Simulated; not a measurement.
This script for a small convex hull of the Hf-Ru system with the program, Python API holds a mistake.

Script `hull_hfru3.py`:
```python
"""Stability of Hf-Ru compounds against each other, after relaxing cells and atoms."""

from collections import Counter
import warnings

import dft as az
import matplotlib.pyplot as plt
import numpy as np

PHASES = {
    "HfRu3 Pm-3m": (
        [(3.955773, 0.0, 0.0), (0.0, 3.955773, 0.0), (0.0, 0.0, 3.955773)],
        [
            ("Hf", (0.0, 0.0, 0.0)),
            ("Ru", (0.5, 0.5, 0.0)),
            ("Ru", (0.5, 0.0, 0.5)),
            ("Ru", (0.0, 0.5, 0.5)),
        ],
    ),
    "HfRu Pm-3m": (
        [(3.233, 0.0, 0.0), (0.0, 3.233, 0.0), (0.0, 0.0, 3.233)],
        [
            ("Hf", (0.0, 0.0, 0.0)),
            ("Ru", (0.5, 0.5, 0.5)),
        ],
    ),
    "Hf": (
        [(3.1967, 0.0, 0.0), (-1.59835, 2.768423, 0.0), (0.0, 0.0, 5.0578)],
        [
            ("Hf", (1 / 3, 2 / 3, 0.25)),
            ("Hf", (2 / 3, 1 / 3, 0.75)),
        ],
    ),
    "Ru": (
        [(2.7058, 0.0, 0.0), (-1.3529, 2.343292, 0.0), (0.0, 0.0, 4.2819)],
        [
            ("Ru", (1 / 3, 2 / 3, 0.25)),
            ("Ru", (2 / 3, 1 / 3, 0.75)),
        ],
    ),
}


def build(vectors, sites):
    crystal = az.Crystal(lattice=az.Lattice.of(vectors))
    for symbol, position in sites:
        crystal = crystal.atom(symbol, position)
    return crystal


def ground_state(name, crystal):
    calc = crystal.calculation()
    calc = calc.functional("r2SCAN")
    calc = calc.basis(23 * az.Ha)
    calc = calc.kpoints(spacing=0.27)
    calc = calc.occupations("fermi_dirac", width=0.1)
    calc = calc.relax(force_tolerance=0.03, max_steps=30, cell=True)
    return calc.run()


def counts(outcome):
    return Counter(site.symbol for site in outcome.lattice.sites)

def formation_energy(outcome, mu):
    n = counts(outcome)
    return (outcome.report["energy_sigma0_ev"] - sum(k * mu[element] for element, k in n.items())) / sum(n.values())

warnings.simplefilter("ignore", az.DeckWarning)

phases = {name: build(*cell) for name, cell in PHASES.items()}

done = {name: ground_state(name, crystal) for name, crystal in phases.items()}

# energy of one atom in its reference phase
references = {"Hf": "Hf", "Ru": "Ru"}
mu = {element: done[name].report["energy_sigma0_ev"] for element, name in references.items()}
points = sorted((counts(o)["Ru"] / len(o.lattice.sites), formation_energy(o, mu), name) for name, o in done.items())

# walk in x and drop points that lie above the chord
hull = []
for x, e, _ in points:
    while len(hull) > 1 and (hull[-1][0] - hull[-2][0]) * (e - hull[-2][1]) - (hull[-1][1] - hull[-2][1]) * (x - hull[-2][0]) <= 0:
        hull.pop()
    hull.append((x, e))
rows = [(name, x, e, e - np.interp(x, *zip(*hull))) for x, e, name in points]
print("     phase       x(Ru)  E_form (eV/atom)  above hull (eV/atom)")
for row in rows:
    print(f"{str(row[0]):>10}  {row[1]:10.3f}  {row[2]:16.4f}  {row[3]:20.4f}")
print("on the hull of these phases:", ", ".join(row[0] for row in rows if row[3] < 1e-6))
stable = [row for row in rows if row[3] < 1e-6]
plt.figure(figsize=(4.5, 3.2))
plt.plot([row[1] for row in stable], [row[2] for row in stable], "k-o")
plt.plot([row[1] for row in rows], [row[2] for row in rows], "r.")
plt.xlabel("fraction of Ru")
plt.ylabel("formation energy (eV/atom)")
plt.tight_layout()
plt.savefig("hull.png", dpi=100)
```

```console
$ python hull_hfru3.py
     phase       x(Ru)  E_form (eV/atom)  above hull (eV/atom)
        Hf       0.000        15733.0630                0.0000
HfRu Pm-3m       0.500        10811.0201                0.0000
HfRu3 Pm-3m       0.750         8351.0847                0.2256
        Ru       1.000         5890.6981                0.0000
on the hull of these phases: Hf, HfRu Pm-3m, Ru
```

The script ran to its end, but the result can't be trusted. Why?

The fault: the references' energies are taken per cell, not per atom. The correction:

`hull_hfru3.py`:
```python
"""Stability of Hf-Ru compounds against each other, after relaxing cells and atoms."""

from collections import Counter
import warnings

import dft as az
import matplotlib.pyplot as plt
import numpy as np

PHASES = {
    "HfRu3 Pm-3m": (
        [(3.955773, 0.0, 0.0), (0.0, 3.955773, 0.0), (0.0, 0.0, 3.955773)],
        [
            ("Hf", (0.0, 0.0, 0.0)),
            ("Ru", (0.5, 0.5, 0.0)),
            ("Ru", (0.5, 0.0, 0.5)),
            ("Ru", (0.0, 0.5, 0.5)),
        ],
    ),
    "HfRu Pm-3m": (
        [(3.233, 0.0, 0.0), (0.0, 3.233, 0.0), (0.0, 0.0, 3.233)],
        [
            ("Hf", (0.0, 0.0, 0.0)),
            ("Ru", (0.5, 0.5, 0.5)),
        ],
    ),
    "Hf": (
        [(3.1967, 0.0, 0.0), (-1.59835, 2.768423, 0.0), (0.0, 0.0, 5.0578)],
        [
            ("Hf", (1 / 3, 2 / 3, 0.25)),
            ("Hf", (2 / 3, 1 / 3, 0.75)),
        ],
    ),
    "Ru": (
        [(2.7058, 0.0, 0.0), (-1.3529, 2.343292, 0.0), (0.0, 0.0, 4.2819)],
        [
            ("Ru", (1 / 3, 2 / 3, 0.25)),
            ("Ru", (2 / 3, 1 / 3, 0.75)),
        ],
    ),
}


def build(vectors, sites):
    crystal = az.Crystal(lattice=az.Lattice.of(vectors))
    for symbol, position in sites:
        crystal = crystal.atom(symbol, position)
    return crystal


def ground_state(name, crystal):
    calc = crystal.calculation()
    calc = calc.functional("r2SCAN")
    calc = calc.basis(23 * az.Ha)
    calc = calc.kpoints(spacing=0.27)
    calc = calc.occupations("fermi_dirac", width=0.1)
    calc = calc.relax(force_tolerance=0.03, max_steps=30, cell=True)
    return calc.run()


def counts(outcome):
    return Counter(site.symbol for site in outcome.lattice.sites)

def formation_energy(outcome, mu):
    n = counts(outcome)
    return (outcome.report["energy_sigma0_ev"] - sum(k * mu[element] for element, k in n.items())) / sum(n.values())

warnings.simplefilter("ignore", az.DeckWarning)

phases = {name: build(*cell) for name, cell in PHASES.items()}

done = {name: ground_state(name, crystal) for name, crystal in phases.items()}

# chemical potentials of the elements at zero temperature
references = {"Hf": "Hf", "Ru": "Ru"}
mu = {element: done[name].report["energy_sigma0_ev"] / len(done[name].lattice.sites) for element, name in references.items()}
points = sorted((counts(o)["Ru"] / len(o.lattice.sites), formation_energy(o, mu), name) for name, o in done.items())

# lower hull by a monotone chain
hull = []
for x, e, _ in points:
    while len(hull) > 1 and (hull[-1][0] - hull[-2][0]) * (e - hull[-2][1]) - (hull[-1][1] - hull[-2][1]) * (x - hull[-2][0]) <= 0:
        hull.pop()
    hull.append((x, e))
rows = [(name, x, e, e - np.interp(x, *zip(*hull))) for x, e, name in points]
print("     phase       x(Ru)  E_form (eV/atom)  above hull (eV/atom)")
for row in rows:
    print(f"{str(row[0]):>10}  {row[1]:10.3f}  {row[2]:16.4f}  {row[3]:20.4f}")
print("on the hull of these phases:", ", ".join(row[0] for row in rows if row[3] < 1e-6))
stable = [row for row in rows if row[3] < 1e-6]
plt.figure(figsize=(4.5, 3.2))
plt.plot([row[1] for row in stable], [row[2] for row in stable], "k-o")
plt.plot([row[1] for row in rows], [row[2] for row in rows], "r.")
plt.xlabel("fraction of Ru")
plt.ylabel("formation energy (eV/atom)")
plt.tight_layout()
plt.savefig("hull.png", dpi=100)
```

With that change:

```console
$ python hull_hfru3.py
     phase       x(Ru)  E_form (eV/atom)  above hull (eV/atom)
        Hf       0.000            0.0000                0.0000
HfRu Pm-3m       0.500           -0.8605                0.0000
HfRu3 Pm-3m       0.750           -0.2047                0.2256
        Ru       1.000            0.0000                0.0000
on the hull of these phases: Hf, HfRu Pm-3m, Ru
```

What to keep in mind:
- For the metals among these phases the mesh is modest: differences between phases can be off by up to 40 meV an atom.
- Spin-orbit coupling, which matters for elements this heavy, is left out.
- The cells come from databases of deposited and of computed structures, and not all need be stable phases.
- Differences under about 40 meV an atom lie within the error of mesh and functional, so such verdicts may flip; only the cells listed enter the hull.
- The whole script took 110 s on 1 thread of Arm Neoverse V2 (shared host), peak memory 0.72 GiB.
